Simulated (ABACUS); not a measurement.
The system is Si.

```
Si
1.0
    -2.72185    0.00000    2.72185
     0.00000    2.72185    2.72185
    -2.72185    2.72185    0.00000
Si
2
Direct
  0.50000 0.50000 0.50000
  0.25000 0.25000 0.25000
```

- Program: ABACUS 3.10.1
- Task: relaxation of cell and atoms
- Functional: HCTH407
- Potentials or basis: SG15 ONCV 1.2 PBE
- Cutoff: 816 eV
- Density cutoff: 3265 eV
- Basis: plane waves
- k mesh: 6 × 6 × 6
- Occupations: fermi-dirac, width 0.05 eV
- Spin: no spin polarisation

At the start: pressure 2.2 GPa; volume 20.16 Å³/atom.

Question: Where does the relaxation end?

Answer: Over 3 steps the energy falls by 3.4 meV/atom and the volume is 20.67 Å³/atom (+2.5 %); space group Fd-3m (No. 227, to 0.05 Å).

Step by step:
| step | energy change (eV) | largest force (eV/Å) | pressure (GPa) | volume (Å³) |
| --- | --- | --- | --- | --- |
| 1 | 0.0000 | 0.0000 | 2.21 | 40.33 |
| 2 | -0.0038 | 0.0000 | -1.37 | 42.03 |
| 3 | -0.0068 | 0.0000 | 0.00 | 41.34 |

Final structure:
```cif
data_structure
_symmetry_space_group_name_H-M 'P 1'
_symmetry_Int_Tables_number 1
_cell_length_a 3.8812
_cell_length_b 3.8812
_cell_length_c 3.8812
_cell_angle_alpha 60.000
_cell_angle_beta 60.000
_cell_angle_gamma 60.000
_cell_volume 41.34
loop_
_atom_site_label
_atom_site_type_symbol
_atom_site_fract_x
_atom_site_fract_y
_atom_site_fract_z
_atom_site_occupancy
Si1 Si 0.50000 0.50000 0.50000 1
Si2 Si 0.25000 0.25000 0.25000 1
```

Caveat: the potentials were made for another functional, which shifts forces and pressure.

Time and hardware: the HCTH407 cell relaxation behind this (2 atoms in its input) took 3.1 s on 4 MPI ranks of Intel Xeon 6975P-C (Granite Rapids). Launch command: `OMP_NUM_THREADS=1 mpirun -np 4 abacus > log`. The host was shared with other jobs, which can slow a run.
